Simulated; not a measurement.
# Na: varying the input

The task: vary one input for Na at random, run each variation, and where one fails, undo its changes one group at a time.

Program: an electronic-structure code. Level of theory: DFT PBE, scalar-relativistic, plane waves, PAW for the reference; the trials change it, as their inputs show. These are calculated values, not measurements.

4 further runs of the same task are left out: 4 set aside as unsound or not needed.

## Step 1: The system as given

It takes space group I4/mmm (No. 139, tetragonal). The conventional cell has a = 3.777 Å, b = 3.777 Å, c = 5.275 Å, α = 90.00°, β = 90.00°, γ = 90.00°. Na (site symmetry 4/mmm) has 12 Na at 3.75 to 3.78 Å as nearest neighbours.

As a file:

```
Na
1.0
    -1.88829    1.88829    2.63728
     1.88829   -1.88829    2.63728
     1.88829    1.88829   -2.63728
Na
1
Direct
  0.00000 0.00000 0.00000
```

Source of the structure: the Materials Project (structure only). It is taken as it stands there.

## Step 2: The reference input

input.yaml reads:

```yaml
crystal:
  lattice:
    - [-1.88829108, 1.88829108, 2.63727668]
    - [1.88829108, -1.88829108, 2.63727668]
    - [1.88829108, 1.88829108, -2.63727668]
  atoms:
    - { symbol: Na, position: [0.0, 0.0, 0.0] }
basis:
  ecutwfc: 420
kpoints:
  mp_grid: { grid: [6, 6, 6] }
hamiltonian:
  xc: pbe
scf:
  occupations: { method: gaussian, width: 0.1 }
output:
  forces: true
  stress: true
  eigenvalues: true
```

It was run beforehand and gave: -1486.4043 eV/atom at zero smearing, pressure -0.08 GPa, largest force 0.000 eV/Å, no gap on the mesh, in 6 SCF cycles and 3.8 s.

The inputs are trials, many of them unsound on purpose. Their numbers show the effect of the settings and aren't properties of the material. Energies are extrapolated to zero smearing. Many trials also carry a cap on SCF cycles, which stays when other changes are undone.

## Step 3: Trial 1

input.yaml, as its differences from that of step 2:

```diff
@@ -10,7 +10,11 @@
 kpoints:
-  mp_grid: { grid: [6, 6, 6] }
+  mp_grid: { grid: [4, 4, 4] }
 hamiltonian:
-  xc: pbe
+  xc: pw92
+  dispersion: d3bj
 scf:
   occupations: { method: gaussian, width: 0.1 }
+  n_extra_bands: 8
+  max_iter: 80
+  convergence: { dr2_threshold: "1e-6 eV" }
 output:
@@ -19 +23,5 @@
   eigenvalues: true
+relax:
+  adjacent_minimum: "off"
+  f_tol: 0.003
+  max_steps: 30
```

Run with:

```sh
> dft run input.yaml --threads 1 --pin off --max-ram 1331MiB --backend cpu --events-out ev --progress --plain --runs-dir out
```

Standard output, shortened:

```text
Warning: the engine holds no damping parameters fitted to this dispersion correction and functional, so the run takes those fitted to pbe (hamiltonian.dispersion, under Limitations)
Warning: scf.convergence.dr2_threshold = 1e-6 eV is looser than this run's default, which is 1e-7 eV or tighter. The error in the forces grows as the threshold's square root, so leave the key out unless less accurate forces are enough
Warning: output.stress: scf.convergence.dr2_threshold = 1e-6 eV is looser than the 1e-10 eV advised for a printed stress (1e-10 eV for each atom of the cell: 1). What an SCF threshold leaves in a stress goes as its square root, and in the free energy as the threshold itself, and one [...]
Warning: RAYON_NUM_THREADS=1 ignored (pool sized by the plan → 1); use --threads N
[...]
scf.n_extra_bands = 8 over 5 filled bands (N_el = 9.0): the run solves 13 bands
[...]
Pseudopotentials: kind: paw
Pseudopotential: Na, paw, valence charge 9, recommended cutoff 420 eV (normal), Na.paw
Functional definition: SPW92
[...]
Crystal: 1 atoms, lattice volume = 37.614 Å³
Basis set: ecut = 420 eV, 725 PW (Γ)
Bands: 13, of which v1, the nominal top of the filled ones, is band 5 counted from 1 (4 counted from 0)
Symmetry: 16 space group operations
Space group: I4/mmm (ITA 139), of the structure as read, at distance tolerance 3.4e-5 Å
k-points: 13 of 64
[...]
SCF iter   1: F=—  HF=-1466.652965 eV  |F-HF|=—  |Δ(HF+E_count)|=         —  Δρ=5.16e-3  dr2=4.15e-3  ethr=1.77e-3  ⟨swp⟩=5.1  Hψ=945  notcnv=0  defer=13
[...]
SCF iter   6: F=-1466.649570 eV  HF=-1466.649570 eV  |F-HF|=9.78e-12  |Δ(HF+E_count)|=  2.56e-10  Δρ=2.23e-7  dr2=7.12e-12  ethr=2.48e-12  ⟨swp⟩=4.2  Hψ=681  notcnv=0
[...]
relax step   1: F+E_penalty+E_count = -1466.64956951 eV  Δ(F+E_penalty+E_count) = +0.000e0 eV  max|allowed force component| = 0.000e0 eV/Å  Δτ_max = 0.0000 Å  (6 SCF iters, accepted)
SCF converged after 6 iterations
Free energy (F): -1466.649570 eV
[...]
E sigma→0 (E₀):  -1466.642476 eV
Entropy (-TS):   -0.014187 eV (-14.187 meV/atom)
Fermi energy:    1.841959 eV
[...]
--- Forces (eV/Å), atoms counted from 1 ---
  atom   1  Na     0.00000000     0.00000000    -0.00000000
[...]
--- Stress (GPa, compression-positive) ---
       -0.890836       0.000000       0.000000
        0.000000      -0.890836      -0.000000
       -0.000000       0.000000      -1.894757
  P = ⅓ Tr σ = -1.2255 GPa (-12.255 kbar)
--- Band table (eV; the first three rows and the last of 13) ---
  k-point 0: bands = ["-50.9789", "-23.4705", "-23.4689", "-23.4689", "-1.7427", "12.4473", "12.4473", "12.4928", "13.7050", "13.9254", "13.9315", "13.9315", "16.7119"]
[...]
--- Relaxed structure (1 steps of the walk, 1 accepted, 0 SCFs on fresh bases) ---
  F+E_penalty+E_count = -1466.64956951 eV   max|allowed force component| = 0.000e0 eV/Å
  atoms:
    - { symbol: Na, position: [0.0, 0.0, 0.0] }
```

Wall time 2.5 s (1 thread of an x86-64 CPU, shared host); peak memory 0.27 GiB.

The relaxation ends after 1 steps and 6 SCF iterations, 0.00 meV per atom under its start, at 37.61 Å³/atom: pressure -1.23 GPa, no gap on the mesh. It warns that the dispersion damping parameters are borrowed; that the SCF threshold is loose for the forces; that the typed SCF threshold is loose for the stress.

## Step 4: Trial 2

input.yaml reads:

```yaml
crystal:
  lattice:
    - [-1.8856185075, 2.2156909361, 2.4708348347]
    - [2.1725037282, -2.1458517239, 2.6262398572]
    - [1.6801361611, 1.9403693775, -2.4208299329]
  atoms:
    - { symbol: Na, position: [0.0, 0.0, 0.0] }
basis:
  ecutwfc: 330
kpoints:
  mp_grid: { grid: [1, 1, 1], shift: [0.25, 0.25, 0.25] }
  band_path: { path: [VBM, CBM], npoints: 5 }
hamiltonian:
  xc: pbe
scf:
  occupations: { method: fixed }
  max_iter: 60
output:
  forces: true
  stress: true
  eigenvalues: true
magnetization:
  spin_polarized: true
```

Run with:

```sh
> dft run input.yaml --threads 1 --pin off --max-ram 1331MiB --backend cpu --events-out ev --progress --plain --runs-dir out
```

Standard output:

```text
Error: inconsistent input (scf.occupations.method, magnetization): a σ = 0 step fill (method: fixed, or a smearing width below the step floor) cannot realise an odd electron count (9) without a locked total moment — the per-k integer fill puts the same N_el/2 bands in each spin channel; set magnetization.spin_polarized: true with magnetization.spin_locking.lock_magnetization: hard and an odd magnetization.initial_magnetization (the unpaired electron then fills one channel), or use a smearing method with a finite width, such as fermi_dirac
```

It took 0.09 s on 1 thread, shared host; peak memory 0.08 GiB.

The program refuses the input.

## Step 5: Trial 2, with the occupations set back

input.yaml, as its differences from that of step 4:

```diff
@@ -15,3 +15,3 @@
 scf:
-  occupations: { method: fixed }
+  occupations: { method: gaussian, width: 0.1 }
   max_iter: 60
```

Run with:

```sh
> dft run input.yaml --threads 1 --pin off --max-ram 1331MiB --backend cpu --events-out ev --progress --plain --runs-dir out
```

Standard output, shortened:

```text
Warning: basis.ecutwfc = 330 eV is below the records' recommended 420 eV, and the density's cutoff is lower with it unless basis.ecutrho_ratio is high enough to keep the records' density cutoff: compare with a run at a higher cutoff
Warning: RAYON_NUM_THREADS=1 ignored (pool sized by the plan → 1); use --threads N
[...]
Pseudopotentials: kind: paw
Pseudopotential: Na, paw, valence charge 9, recommended cutoff 420 eV (normal), Na.paw
Functional definition: PBE
[...]
Crystal: 1 atoms, lattice volume = 40.567 Å³
Basis set: ecut = 330 eV, 545 PW (Γ), exchange–correlation on 48×48×48 points (8 copies of the dense FFT grid, shifted against one another)
Bands: 9, of which v1, the nominal top of the filled ones, is band 5 counted from 1 (4 counted from 0)
Symmetry: 2 space group operations
Space group: P-1 (ITA 2), of the structure as read, at distance tolerance 3.4e-5 Å
k-points: 1
[...]
NSCF: frozen V_eff on 8 k-points
NSCF: frozen V_eff on 6 k-points
NSCF: frozen V_eff on 14 k-points
NSCF: frozen V_eff on 8 k-points
NSCF: frozen V_eff on 14 k-points
NSCF: frozen V_eff on 14 k-points
NSCF: frozen V_eff on 14 k-points
NSCF: frozen V_eff on 6 k-points
WARN: the band path's VBM lies 4.777 eV over its CBM: any gap on the run's own k-points comes from their sampling
NSCF: frozen V_eff on 6 k-points
SCF converged after 11 iterations
Magnetization: 1.0000 μB (5.0000 up, 4.0000 down)
Absolute magnetization: 1.0000 μB (∫|ρ↑−ρ↓|, with the PAW one-centre terms)
Spin contamination: 0.0000 ħ² per cell (⟨S²⟩ above its minimum at these occupations)
Per-site moments (μB) at R_I (Å): [(0.33542665871761007, 1.4553891153359348)]
Free energy (F): -1483.582474 eV
[...]
E sigma→0 (E₀):  -1483.582474 eV
Fermi energy:    3.375991 eV
[...]
--- Forces (eV/Å), atoms counted from 1 ---
  atom   1  Na     0.00000000     0.00000000     0.00000000
[...]
--- Stress (GPa, compression-positive) ---
        7.100670     -12.918671       2.510545
      -12.918422       5.827868      -3.739922
        2.510719      -3.740091       3.971807
  P = ⅓ Tr σ = 5.6334 GPa (56.334 kbar)
--- Band table (eV) ---
  k-point 0 ↑: bands = ["-51.9206", "-23.8777", "-23.8595", "-23.7697", "2.7629", "3.9891", "4.5167", "5.6147", "13.5733"]
[...]
```

It took 23 s on 1 thread of an x86-64 CPU, shared host; peak memory 0.27 GiB.

It warns that the cutoff lies under the recommended one; that no starting moments were given.

## Step 6: Trial 3

input.yaml, as its differences from that of step 2:

```diff
@@ -7,8 +7,10 @@
     - { symbol: Na, position: [0.0, 0.0, 0.0] }
+total_charge: -2
 basis:
-  ecutwfc: 420
+  ecutrho_ratio: 3
+  xc_grid: 2
 kpoints:
-  mp_grid: { grid: [6, 6, 6] }
+  mp_grid: { grid: [2, 2, 6] }
 hamiltonian:
-  xc: pbe
+  xc: r2scan
 scf:
```

Run with:

```sh
> dft run input.yaml --threads 1 --pin off --max-ram 1331MiB --backend cpu --events-out ev --progress --plain --runs-dir out
```

Standard output, shortened:

```text
Warning: basis.ecutrho_ratio = 3 (ecutrho = 1500 eV) is below the records' recommended 2000 eV
Warning: crystal.symmetry: narrowed to the stabiliser of the k-point mesh — unitary ops 16 → 8; excluded 8 operations that carry a point of the 2×2×6 mesh (shift [0, 0, 0]) off the mesh (the run samples exactly the mesh kpoints.mp_grid names, as under crystal.symmetry.detect: false, and [...]
settings of this run that can trade accuracy for cost: basis.ecutrho_ratio < 4. Do not mix this run's numbers with those of runs without the same settings; the input reference describes each key
Warning: RAYON_NUM_THREADS=1 ignored (pool sized by the plan → 1); use --threads N
[...]
Pseudopotentials: kind: paw
Pseudopotential: Na, paw, valence charge 9, recommended cutoff 500 eV (meta_gga), Na.paw
Functional definition: r2SCAN
[...]
Crystal: 1 atoms, lattice volume = 37.614 Å³
Basis set: ecut = 500 eV, 941 PW (Γ), exchange–correlation on 60×60×60 points (8 copies of the dense FFT grid, shifted against one another)
Bands: 10, of which v1, the nominal top of the filled ones, is band 6 counted from 1 (5 counted from 0)
Symmetry: 8 space group operations
k-points: 10 of 24
[...]
SCF iter   1: F=—  HF=-1526.588699 eV  |F-HF|=—  |Δ(HF+E_count)|=         —  Δρ=6.97e-1  dr2=1.36e2  dr2_τ=2.50e-1  ethr=1.77e-3  ⟨swp⟩=4.0  Hψ=551  notcnv=0
[...]
SCF iter   9: F=-1483.811515 eV  HF=-1483.811515 eV  |F-HF|=8.96e-9  |Δ(HF+E_count)|=   2.83e-7  Δρ=5.75e-6  dr2=8.46e-9  dr2_τ=5.14e-11  ethr=9.09e-10  ⟨swp⟩=7.5  Hψ=644  notcnv=0
[...]
SCF converged after 9 iterations
Free energy (F): -1483.811515 eV
[...]
E sigma→0 (E₀):  -1483.804376 eV
Entropy (-TS):   -0.014276 eV (-14.276 meV/atom)
Fermi energy:    2.666443 eV
[...]
--- Forces (eV/Å), atoms counted from 1 ---
  atom   1  Na    -0.00000000     0.00000000    -0.00000000
[...]
--- Stress (GPa, compression-positive) ---
      -11.794926      -5.776400      -0.000000
       -5.776400     -11.794926       0.000000
        0.000000      -0.000000      -6.134832
  P = ⅓ Tr σ = -9.9082 GPa (-99.082 kbar)
--- Band table (eV; the first three rows and the last of 10) ---
  k-point 0: bands = ["-54.8701", "-25.2367", "-25.2356", "-25.2313", "-3.9388", "11.2530", "11.2553", "11.2993", "12.4138", "13.1140"]
[...]
settings of this run that can trade accuracy for cost: basis.ecutrho_ratio < 4. Do not mix this run's numbers with those of runs without the same settings; the input reference describes each key
```

Run time: 4.5 s. Hardware: 1 thread of an x86-64 CPU, shared host; peak memory 0.29 GiB.

The run converges in 9 SCF iterations on 10 irreducible k-points: pressure -9.91 GPa (with the neutralising background of the charged cell), no gap on the mesh. It warns that the density cutoff lies under the recommended one; that the mesh lowers the symmetry.

(Continued in part 2 of 2.)
